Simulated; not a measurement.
**C₆H₈Si: single points with varied inputs**

Aim: run C₆H₈Si under a spread of inputs, and see what each costs and gives.

Method: the settings change from run to run; program: unnamed code, Gaussian basis.

### 1 The geometry

The geometry comes from an earlier relaxation with PBE0-D4 in a triple-zeta def2 set; it is a stationary point, not always the lowest conformer.

SMILES `[SiH3]c1ccccc1`, 15 atoms, charge 0, spin multiplicity 1.

Atoms are counted from 1 here; the program's logs count them from 0.

Bond lengths: Si1–C2 1.867 Å, Si1–H8 1.487 Å, Si1–H9 1.487 Å, Si1–H10 1.489 Å, C2–C3 1.396 Å, C2–C7 1.396 Å, C3–C4 1.386 Å, C3–H11 1.086 Å, C4–C5 1.387 Å, C4–H12 1.084 Å, C5–C6 1.387 Å, C5–H13 1.084 Å, C6–C7 1.386 Å, C6–H14 1.084 Å, C7–H15 1.086 Å. Angles: C2–Si1–H8 109.9°, C2–Si1–H9 109.8°, C2–Si1–H10 111.3°, H8–Si1–H9 109.6°, H8–Si1–H10 108.1°, H9–Si1–H10 108.1°, Si1–C2–C3 120.9°, Si1–C2–C7 120.9°, C3–C2–C7 118.2°, C2–C3–C4 121.0°, C2–C3–H11 119.9°, C4–C3–H11 119.1°, C3–C4–C5 120.0°, C3–C4–H12 119.9°, C5–C4–H12 120.1°, C4–C5–C6 119.9°, C4–C5–H13 120.1°, C6–C5–H13 120.1° and more.

Coordinates:

```xyz
15
charge 0, multiplicity 1
Si   -0.31605    0.43845    2.40587
C    -0.06615    0.11597    0.58386
C     0.88040   -0.81053    0.14332
C     1.04738   -1.07322   -1.20776
C     0.26864   -0.40945   -2.14409
C    -0.67429    0.51761   -1.72544
C    -0.83771    0.77702   -0.37333
H    -0.77556    1.83756    2.61318
H     0.95982    0.21777    3.13736
H    -1.34204   -0.47451    2.98029
H     1.50170   -1.33316    0.86411
H     1.78901   -1.79494   -1.53117
H     0.39963   -0.61167   -3.20113
H    -1.28156    1.04224   -2.45446
H    -1.57523    1.51008   -0.06120
```

### 2 PBE0-DH/def2-TZVPD

Set apart from the defaults: atoms shaken by 0.15 Å.

Input file in.yaml:

```yaml
crystal:
  periodic: [false, false, false]
  atoms:
    - {symbol: Si, position_ang: [-0.412533, 0.415474, 2.227565]}
    - {symbol: C, position_ang: [0.216188, -0.040182, 0.651248]}
    - {symbol: C, position_ang: [0.862073, -0.672811, 0.242702]}
    - {symbol: C, position_ang: [1.257000, -1.144926, -1.328376]}
    - {symbol: C, position_ang: [0.310039, -0.723991, -2.265635]}
    - {symbol: C, position_ang: [-0.724059, 0.524495, -1.517559]}
    - {symbol: C, position_ang: [-0.721049, 0.797730, -0.292749]}
    - {symbol: H, position_ang: [-0.742448, 1.581234, 2.581281]}
    - {symbol: H, position_ang: [1.110687, 0.337292, 3.073615]}
    - {symbol: H, position_ang: [-1.271769, -0.533355, 3.105400]}
    - {symbol: H, position_ang: [1.266576, -1.409936, 1.118327]}
    - {symbol: H, position_ang: [1.768222, -1.493167, -1.801816]}
    - {symbol: H, position_ang: [0.119837, -0.788046, -3.237171]}
    - {symbol: H, position_ang: [-1.491054, 1.179594, -2.273959]}
    - {symbol: H, position_ang: [-1.225968, 1.754120, -0.358355]}
basis:
  gaussian: {orbitals: def2-TZVPD}
hamiltonian: {xc: {name: PBE0-DH}}
```

Command:

```
$ dft run in.yaml --threads 4 --pin off --events-out ev --progress --plain --max-ram 11315MiB
```

The program printed:

```text
Functional definition: PBE0-DH
  name "PBE0-DH"
  cite "Brémond & Adamo, J. Chem. Phys. 135, 024106 (2011) doi:10.1063/1.3604569"
  cite "Perdew, Burke & Ernzerhof, Phys. Rev. Lett. 77, 3865 (1996) doi:10.1103/PhysRevLett.77.3865"
  parameter a = 1/2
  parameter c = 1/8
  exchange = (1 - a)*pbe_x + a*exact_x
  correlation = (1 - c)*pbe_c + c*(mp2_os + mp2_ss)
2259 factors; integrals over basis functions are off by at most 1.1e-3 eV
mean field evaluation 1: about -14187.9684 eV, gradient 6.9e1 eV
mean field evaluation 2: about -14188.5675 eV, gradient 6.8e1 eV
mean field evaluation 4: about -14198.3514 eV, gradient 1.0e1 eV
mean field evaluation 8: about -14198.6525 eV, gradient 2.9e-1 eV
mean field evaluation 16: about -14198.6527 eV, gradient 4.4e-4 eV
mean field -14198.65268190 eV, -521.7908618673 hartree, gradient 6.9e-6 eV, S^2 0.000000; 0 other end points of the search recorded, 0 dependent functions left out
11 core orbitals not correlated: weight in the atoms' cores, before any rotation towards them, 1.000 or more for the frozen orbitals, at most 0.000 for the correlated occupied ones
reference -14198.65271143 eV, -521.7908629527 hartree; 18, 18 occupied and 308, 308 virtual orbitals, 2259 factors
second order -36.03926646 eV of doubles, -0.00000000 eV of singles
Total energy: -14203.15761974 eV, -521.9564152794 hartree
```

Run time: 24 s. Hardware: 4 threads of Arm Neoverse V2, shared host; peak memory 1.4 GiB.

### 3 r2SCANh/cc-pVTZ

Set apart from the defaults: a grid of angular degree 11, D3(BJ) with three-body dispersion, relativity set to none, the search for lower states set to light.

Input file in.yaml:

```yaml
crystal:
  periodic: [false, false, false]
  atoms:
    - {symbol: Si, position_ang: [-0.316045, 0.438446, 2.405872]}
    - {symbol: C, position_ang: [-0.066153, 0.115966, 0.583861]}
    - {symbol: C, position_ang: [0.880399, -0.810530, 0.143323]}
    - {symbol: C, position_ang: [1.047380, -1.073221, -1.207759]}
    - {symbol: C, position_ang: [0.268644, -0.409446, -2.144086]}
    - {symbol: C, position_ang: [-0.674292, 0.517606, -1.725439]}
    - {symbol: C, position_ang: [-0.837715, 0.777021, -0.373325]}
    - {symbol: H, position_ang: [-0.775558, 1.837555, 2.613175]}
    - {symbol: H, position_ang: [0.959820, 0.217772, 3.137356]}
    - {symbol: H, position_ang: [-1.342036, -0.474514, 2.980286]}
    - {symbol: H, position_ang: [1.501700, -1.333164, 0.864107]}
    - {symbol: H, position_ang: [1.789012, -1.794937, -1.531174]}
    - {symbol: H, position_ang: [0.399628, -0.611670, -3.201131]}
    - {symbol: H, position_ang: [-1.281558, 1.042239, -2.454464]}
    - {symbol: H, position_ang: [-1.575226, 1.510076, -0.061202]}
basis:
  gaussian: {orbitals: cc-pVTZ, final_grid: {core_spheres: 5, valence_spheres: 4, degree: 11}}
hamiltonian: {xc: {name: r2SCANh}, dispersion: d3bjatm, pseudopotentials: {relativity: none}}
scf: {lower_state_search: light}
```

Launched as before.

The program printed, cut to the lines that bear on the results:

```text
Functional definition: r2SCANh
  name "r2SCANh"
  cite "Bursch, Neugebauer, Ehlert & Grimme, J. Chem. Phys. 156, 134105 (2022) doi:10.1063/5.0086040"
  cite "Furness, Kaplan, Ning, Perdew & Sun, J. Phys. Chem. Lett. 11, 8208 (2020) doi:10.1021/acs.jpclett.0c02405"
  cite "Furness, Kaplan, Ning, Perdew & Sun, J. Phys. Chem. Lett. 11, 9248 (2020) doi:10.1021/acs.jpclett.0c03077"
  parent r2scan
[...]
1739 factors; their error is unknown
[...]
mean field -14227.46097428 eV, -522.8495470853 hartree, gradient 1.9e-5 eV, S^2 0.000000; 0 other end points of the search recorded, 0 dependent functions left out
reference -14227.46099033 eV, -522.8495476753 hartree; 29, 29 occupied and 297, 297 virtual orbitals, 1739 factors
Total energy: -14227.58994745 eV, -522.8542867619 hartree
```

It took 12 s on 4 threads of Arm Neoverse V2, shared host; peak memory 1.6 GiB.

### 4 wB97M-V/cc-pVDZ

This run has charge +1, multiplicity 2, restricted open-shell orbitals, coordinates scaled by 1.05, the search for lower states set to full.

Input file in.yaml:

```yaml
crystal:
  periodic: [false, false, false]
  atoms:
    - {symbol: Si, position_ang: [-0.331847, 0.460368, 2.526165]}
    - {symbol: C, position_ang: [-0.069461, 0.121765, 0.613055]}
    - {symbol: C, position_ang: [0.924419, -0.851057, 0.150489]}
    - {symbol: C, position_ang: [1.099748, -1.126883, -1.268147]}
    - {symbol: C, position_ang: [0.282076, -0.429918, -2.251291]}
    - {symbol: C, position_ang: [-0.708006, 0.543486, -1.811711]}
    - {symbol: C, position_ang: [-0.879601, 0.815872, -0.391991]}
    - {symbol: H, position_ang: [-0.814336, 1.929433, 2.743833]}
    - {symbol: H, position_ang: [1.007811, 0.228661, 3.294224]}
    - {symbol: H, position_ang: [-1.409138, -0.498240, 3.129300]}
    - {symbol: H, position_ang: [1.576785, -1.399822, 0.907312]}
    - {symbol: H, position_ang: [1.878462, -1.884684, -1.607732]}
    - {symbol: H, position_ang: [0.419609, -0.642253, -3.361188]}
    - {symbol: H, position_ang: [-1.345636, 1.094351, -2.577187]}
    - {symbol: H, position_ang: [-1.653988, 1.585580, -0.064262]}
basis:
  gaussian: {orbitals: cc-pVDZ}
total_charge: 1
magnetization: {spin_polarized: false, initial_magnetization: 1}
hamiltonian: {xc: {name: wB97M-V}}
scf: {lower_state_search: full}
output: {forces: true}
```

Same command.

The program printed, cut to the lines that bear on the results:

```text
Functional definition: wB97M-V
  name "wB97M-V"
  cite "Mardirossian & Head-Gordon, J. Chem. Phys. 144, 214110 (2016) doi:10.1063/1.4952647"
  cite "Becke, J. Chem. Phys. 107, 8554 (1997) doi:10.1063/1.475007"
  cite "Vydrov & Van Voorhis, J. Chem. Phys. 133, 244103 (2010) doi:10.1063/1.3521275"
  # Of w^i u^j: cxij and so on, Table III.
[...]
  gx(w, u) = 1 - cx + cx01*u + cx10*w
  gss(w, u) = css00 + css04*u^4 + css10*w + css20*w^2 + css43*w^4*u^3
  gos(w, u) = cos00 + cos10*w + (cos20 + cos21*u)*w^2 + (cos60 + cos61*u)*w^6
[...]
      + integral(e_c_pw_mod_opposite_spin*gos(b97_w_opposite, b97_u_opposite)) + vv10(b, c)
1319 factors; integrals over basis functions are off by at most 1.1e-3 eV
456 factors; integrals over basis functions are off by at most 8.5e-6 eV
[...]
Atom 5 at    -0.708006     0.543486    -1.811711 Å, force    -0.446443     0.579640     1.977968 eV/Å
Atom 6 at    -0.879601     0.815872    -0.391991 Å, force     0.010534    -0.146667    -2.358985 eV/Å
Atom 7 at    -0.814336     1.929433     2.743833 Å, force     0.375509    -1.135018    -0.459414 eV/Å
Atom 8 at     1.007811     0.228661     3.294224 Å, force    -0.946466     0.098506    -0.857967 eV/Å
Atom 9 at    -1.409138    -0.498240     3.129300 Å, force     0.775353     0.577253    -0.783479 eV/Å
Atom 10 at     1.576785    -1.399822     0.907312 Å, force    -0.874792     0.730991    -1.016108 eV/Å
Atom 11 at     1.878462    -1.884684    -1.607732 Å, force    -1.048871     1.009976     0.453451 eV/Å
Atom 12 at     0.419609    -0.642253    -3.361188 Å, force    -0.175406     0.271113     1.416343 eV/Å
Atom 13 at    -1.345636     1.094351    -2.577187 Å, force     0.850054    -0.744423     1.024487 eV/Å
Atom 14 at    -1.653988     1.585580    -0.064262 Å, force     1.033980    -1.033184    -0.441975 eV/Å
Dipole moment:     0.066223    -0.123760    -0.601912 e Å
```

Wall time 92 s (4 threads of Arm Neoverse V2, shared host); peak memory 0.86 GiB.

Largest force 2.364 eV/Å.

### 5 wB97/6-31++G**

Input file in.yaml:

```yaml
crystal:
  periodic: [false, false, false]
  atoms:
    - {symbol: Si, position_ang: [-0.316045, 0.438446, 2.405872]}
    - {symbol: C, position_ang: [-0.066153, 0.115966, 0.583861]}
    - {symbol: C, position_ang: [0.880399, -0.810530, 0.143323]}
    - {symbol: C, position_ang: [1.047380, -1.073221, -1.207759]}
    - {symbol: C, position_ang: [0.268644, -0.409446, -2.144086]}
    - {symbol: C, position_ang: [-0.674292, 0.517606, -1.725439]}
    - {symbol: C, position_ang: [-0.837715, 0.777021, -0.373325]}
    - {symbol: H, position_ang: [-0.775558, 1.837555, 2.613175]}
    - {symbol: H, position_ang: [0.959820, 0.217772, 3.137356]}
    - {symbol: H, position_ang: [-1.342036, -0.474514, 2.980286]}
    - {symbol: H, position_ang: [1.501700, -1.333164, 0.864107]}
    - {symbol: H, position_ang: [1.789012, -1.794937, -1.531174]}
    - {symbol: H, position_ang: [0.399628, -0.611670, -3.201131]}
    - {symbol: H, position_ang: [-1.281558, 1.042239, -2.454464]}
    - {symbol: H, position_ang: [-1.575226, 1.510076, -0.061202]}
basis:
  gaussian: {orbitals: "6-31++G**"}
hamiltonian: {xc: {name: wB97}}
output: {forces: true}
```

Same command.

The program printed, cut to the lines that bear on the results:

```text
Functional definition: wB97
  name "wB97"
  cite "Chai & Head-Gordon, J. Chem. Phys. 128, 084106 (2008) doi:10.1063/1.2834918"
  cite "Becke, J. Chem. Phys. 107, 8554 (1997) doi:10.1063/1.475007"
[...]
  # The coefficients of nought are those of the uniform gas.
[...]
      + integral(e_c_pw_opposite_spin*poly(b97_u_opposite, 1, cos1, cos2, cos3, cos4))
1869 factors; their error is unknown
668 factors; integrals over basis functions are off by at most 1.8e-5 eV
[...]
mean field -14228.14861955 eV, -522.8748175831 hartree, gradient 1.6e-5 eV, S^2 0.000000; 0 other end points of the search recorded, 0 dependent functions left out
[...]
reference -14228.14859062 eV, -522.8748165199 hartree; 29, 29 occupied and 156, 156 virtual orbitals, 1869 factors
Total energy: -14228.14859062 eV, -522.8748165199 hartree
[...]
Atom 5 at    -0.674292     0.517606    -1.725439 Å, force    -0.141930     0.121979    -0.198690 eV/Å
Atom 6 at    -0.837715     0.777021    -0.373325 Å, force    -0.115768     0.118684     0.106922 eV/Å
Atom 7 at    -0.775558     1.837555     2.613175 Å, force    -0.004852     0.014661    -0.008342 eV/Å
Atom 8 at     0.959820     0.217772     3.137356 Å, force     0.016693    -0.005430    -0.001908 eV/Å
Atom 9 at    -1.342036    -0.474514     2.980286 Å, force    -0.003985    -0.005164    -0.002527 eV/Å
Atom 10 at     1.501700    -1.333164     0.864107 Å, force     0.117929    -0.097696     0.129260 eV/Å
Atom 11 at     1.789012    -1.794937    -1.531174 Å, force     0.125814    -0.123641    -0.056508 eV/Å
Atom 12 at     0.399628    -0.611670    -3.201131 Å, force     0.022144    -0.035184    -0.181783 eV/Å
Atom 13 at    -1.281558     1.042239    -2.454464 Å, force    -0.103606     0.088463    -0.125500 eV/Å
Atom 14 at    -1.575226     1.510076    -0.061202 Å, force    -0.136374     0.136954     0.052914 eV/Å
Dipole moment:     0.022190    -0.031095    -0.169567 e Å
```

It took 10 s on 4 threads of Arm Neoverse V2, shared host.

Largest force 0.273 eV/Å, dipole 0.83 D.

### 6 B3LYP5/def2-SVP

This run has the search for lower states set to light.

in.yaml: that of step 5 with these lines changed.

```diff
@@ -19,4 +19,4 @@
 basis:
-  gaussian: {orbitals: "6-31++G**"}
-hamiltonian: {xc: {name: wB97}}
-output: {forces: true}
+  gaussian: {orbitals: def2-SVP}
+hamiltonian: {xc: {name: B3LYP5}}
+scf: {lower_state_search: light}
```

The command is unchanged.

The program printed, cut to the lines that bear on the results:

```text
Functional definition: B3LYP5
  name "B3LYP5"
  cite "Stephens, Devlin, Chabalowski & Frisch, J. Phys. Chem. 98, 11623 (1994) doi:10.1021/j100096a001"
  cite "Becke, Phys. Rev. A 38, 3098 (1988) doi:10.1103/PhysRevA.38.3098"
  cite "Lee, Yang & Parr, Phys. Rev. B 37, 785 (1988) doi:10.1103/PhysRevB.37.785"
  cite "Vosko, Wilk & Nusair, Can. J. Phys. 58, 1200 (1980) doi:10.1139/p80-159"
[...]
1608 factors; their error is unknown
[...]
mean field -14217.63456548 eV, -522.4884332226 hartree, gradient 2.2e-5 eV, S^2 0.000000; 0 other end points of the search recorded, 0 dependent functions left out
reference -14217.63484060 eV, -522.4884433329 hartree; 29, 29 occupied and 113, 113 virtual orbitals, 1608 factors
Total energy: -14217.63484060 eV, -522.4884433329 hartree
```

Run time: 2 s. Hardware: 4 threads of Arm Neoverse V2, shared host.

### 7 BHLYP/ANO-RCC-VTZP

Options: D3(BJ) dispersion.

in.yaml: that of step 6 with these lines changed.

```diff
@@ -19,4 +19,4 @@
 basis:
-  gaussian: {orbitals: def2-SVP}
-hamiltonian: {xc: {name: B3LYP5}}
-scf: {lower_state_search: light}
+  gaussian: {orbitals: ANO-RCC-VTZP}
+hamiltonian: {xc: {name: BHLYP}, dispersion: d3bj}
+output: {forces: true}
```

Same command.

The program printed, cut to the lines that bear on the results:

```text
Functional definition: BHLYP
  name "BHLYP"
  cite "Becke, J. Chem. Phys. 98, 1372 (1993) doi:10.1063/1.464304"
  cite "Becke, Phys. Rev. A 38, 3098 (1988) doi:10.1103/PhysRevA.38.3098"
  cite "Lee, Yang & Parr, Phys. Rev. B 37, 785 (1988) doi:10.1103/PhysRevB.37.785"
[...]
2365 factors; their error is unknown
[...]
mean field -14247.78901545 eV, -523.5965888196 hartree, gradient 2.5e-5 eV, S^2 0.000000; 0 other end points of the search recorded, 0 dependent functions left out
[...]
reference -14247.78924247 eV, -523.5965971622 hartree; 29, 29 occupied and 297, 297 virtual orbitals, 2365 factors
Total energy: -14248.37155143 eV, -523.6179966218 hartree
Relativity: scalar
Atom 0 at    -0.316045     0.438446     2.405872 Å, force    -0.026337     0.024982     0.163947 eV/Å
Atom 1 at    -0.066153     0.115966     0.583861 Å, force     0.025612    -0.038897    -0.203653 eV/Å
[...]
Atom 5 at    -0.674292     0.517606    -1.725439 Å, force    -0.020365     0.018399    -0.019572 eV/Å
Atom 6 at    -0.837715     0.777021    -0.373325 Å, force    -0.005354     0.009743     0.001254 eV/Å
Atom 7 at    -0.775558     1.837555     2.613175 Å, force     0.081631    -0.248097    -0.046624 eV/Å
Atom 8 at     0.959820     0.217772     3.137356 Å, force    -0.223225     0.036446    -0.138826 eV/Å
Atom 9 at    -1.342036    -0.474514     2.980286 Å, force     0.181076     0.160555    -0.103078 eV/Å
Atom 10 at     1.501700    -1.333164     0.864107 Å, force    -0.219429     0.185716    -0.258598 eV/Å
Atom 11 at     1.789012    -1.794937    -1.531174 Å, force    -0.263611     0.255824     0.111698 eV/Å
Atom 12 at     0.399628    -0.611670    -3.201131 Å, force    -0.046918     0.071469     0.375616 eV/Å
Atom 13 at    -1.281558     1.042239    -2.454464 Å, force     0.216237    -0.187415     0.255989 eV/Å
Atom 14 at    -1.575226     1.510076    -0.061202 Å, force     0.262544    -0.260036    -0.113522 eV/Å
Dipole moment:     0.027402    -0.033700    -0.194704 e Å
```

Run time: 22 s. Hardware: 4 threads of Arm Neoverse V2, shared host; peak memory 1.3 GiB.

Largest force 0.387 eV/Å, dipole 0.96 D.

### 8 B97M-V/def2-SVP

Options: atoms shaken by 0.08 Å, high accuracy.

Input file in.yaml:

```yaml
crystal:
  periodic: [false, false, false]
  atoms:
    - {symbol: Si, position_ang: [-0.307795, 0.513271, 2.255172]}
    - {symbol: C, position_ang: [0.046803, 0.105962, 0.641784]}
    - {symbol: C, position_ang: [1.012974, -0.717593, 0.237856]}
    - {symbol: C, position_ang: [0.961432, -1.051283, -1.143035]}
    - {symbol: C, position_ang: [0.346935, -0.488628, -2.131132]}
    - {symbol: C, position_ang: [-0.736589, 0.617612, -1.730662]}
    - {symbol: C, position_ang: [-0.712590, 0.804230, -0.536066]}
    - {symbol: H, position_ang: [-0.742487, 1.973602, 2.528058]}
    - {symbol: H, position_ang: [0.965565, 0.218718, 3.167211]}
    - {symbol: H, position_ang: [-1.259366, -0.494543, 2.946090]}
    - {symbol: H, position_ang: [1.578477, -1.198635, 0.762998]}
    - {symbol: H, position_ang: [1.825458, -1.686698, -1.495646]}
    - {symbol: H, position_ang: [0.509053, -0.649155, -3.158654]}
    - {symbol: H, position_ang: [-1.332344, 0.842580, -2.432193]}
    - {symbol: H, position_ang: [-1.490889, 1.434103, 0.056674]}
basis:
  gaussian: {orbitals: def2-SVP}
hamiltonian: {xc: {name: B97M-V}}
accuracy: high
output: {forces: true}
```

The command is unchanged.

The program printed, cut to the lines that bear on the results:

```text
Functional definition: B97M-V
  name "B97M-V"
  cite "Mardirossian & Head-Gordon, J. Chem. Phys. 142, 074111 (2015) doi:10.1063/1.4907719"
  cite "Becke, J. Chem. Phys. 107, 8554 (1997) doi:10.1063/1.475007"
  cite "Vydrov & Van Voorhis, J. Chem. Phys. 133, 244103 (2010) doi:10.1063/1.3521275"
  # Of w^i u^j: cxij and so on, Table III.
[...]
  gx(w, u) = cx00 + cx01*u + cx02*u^2 + (cx10 + cx11*u)*w
  gss(w, u) = css00 + css02*u^2 + css10*w + (css32*w^3 + css42*w^4)*u^2
  gos(w, u) = cos00 + cos01*u + cos03*u^3 + cos10*w + cos32*w^3*u^2
[...]
      + integral(e_c_pw_mod_opposite_spin*gos(b97_w_opposite, b97_u_opposite)) + vv10(b, c)
3461 factors; integrals over basis functions are off by at most 7.3e-9 eV
[...]
mean field -14216.24124515 eV, -522.4372296448 hartree, gradient 4.9e-8 eV, S^2 0.000000; 0 other end points of the search recorded, 0 dependent functions left out
[...]
Atom 5 at    -0.736589     0.617612    -1.730662 Å, force     7.879322    -7.549749    -6.102465 eV/Å
Atom 6 at    -0.712590     0.804230    -0.536066 Å, force    -2.291497     2.445034    15.793924 eV/Å
Atom 7 at    -0.742487     1.973602     2.528058 Å, force     0.086082    -0.840211    -0.283410 eV/Å
Atom 8 at     0.965565     0.218718     3.167211 Å, force    -0.814164     0.406239    -0.805591 eV/Å
Atom 9 at    -1.259366    -0.494543     2.946090 Å, force     0.054037     0.662643    -0.504206 eV/Å
Atom 10 at     1.578477    -1.198635     0.762998 Å, force     6.842663    -5.553395     6.594581 eV/Å
Atom 11 at     1.825458    -1.686698    -1.495646 Å, force    -0.896061     0.044089     0.550946 eV/Å
Atom 12 at     0.509053    -0.649155    -3.158654 Å, force     0.249075    -0.594808    -1.226697 eV/Å
Atom 13 at    -1.332344     0.842580    -2.432193 Å, force    -4.722787     2.687702    -5.280676 eV/Å
Atom 14 at    -1.490889     1.434103     0.056674 Å, force     0.862240    -0.377741    -1.742570 eV/Å
Dipole moment:     0.039197    -0.070423    -0.444953 e Å
```

Run time: 50 s. Hardware: 4 threads of Arm Neoverse V2, shared host; peak memory 0.95 GiB.

Largest force 16.146 eV/Å, dipole 2.17 D.

(Continued in part 2 of 2.)
